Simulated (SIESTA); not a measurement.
CuCl2 under changes of volume

One of the cells (47.435 Å³/atom); the others are scaled copies at fixed shape and fractional positions:

```xyz
3
Lattice="-2.2698 2.2698 6.9053 2.2698 -2.2698 6.9053 2.2698 2.2698 -6.9053" Properties=species:S:1:pos:R:3 pbc="T T T"
Cu    0.0000    0.0000    0.0000
Cl    2.2698    0.0000    0.0000
Cl    0.0000    2.2698    0.0000
```

Measurements of this composition are mostly on another form, of space group No. 12.

- Program: SIESTA 5.4.2
- Functional: PBEsol
- Potentials or basis: PseudoDojo 0.4 standard (PBEsol files)
- Basis: DZP (energy shift 0.003 Ry; two zetas on semicore shells)
- Grid cutoff: 800 Ry
- Energy shift: 0.003 Ry
- k mesh: 8 × 8 × 8
- Occupations: fermi-dirac, width 0.05 eV
- Spin: no spin polarisation

```csv
volume (Å³/atom),energy over the lowest point (meV/atom),pressure (GPa)
43.714,11.34,1.4
44.644,5.31,0.8
45.574,0.00,0.2
47.435,6.02,-0.7
48.365,11.53,-1.1
49.295,?,?
```

Problem. What does the run at 49.295 Å³/atom give?

Solution. Energy over the lowest point 19.20 meV/atom; pressure -1.5 GPa.

The energies don't lie on one smooth curve, so no fit is given. The run at 45.574 Å³/atom lies farthest off, from a change of basis, grid or state.

Energies are extrapolated to zero smearing.

Caveats: short orbitals over semicore shells can move pressures by several GPa; the basis of atomic orbitals isn't converged, which shifts pressures, moduli and gaps; an odd number of electrons without spin polarisation forces a metal; a magnetic or distorted state may lie lower; the run has no spin polarisation.

Timing: 6 timed runs behind this (PBEsol single point; inputs of 3 atoms) took 22 to 46 s of wall time each (median 38 s), on one thread of Intel Xeon 6975P-C (Granite Rapids). Launch command of the longest: `siesta < CuCl2.fdf > CuCl2.out 2>&1`. The hosts were shared with other jobs, which can slow a run.
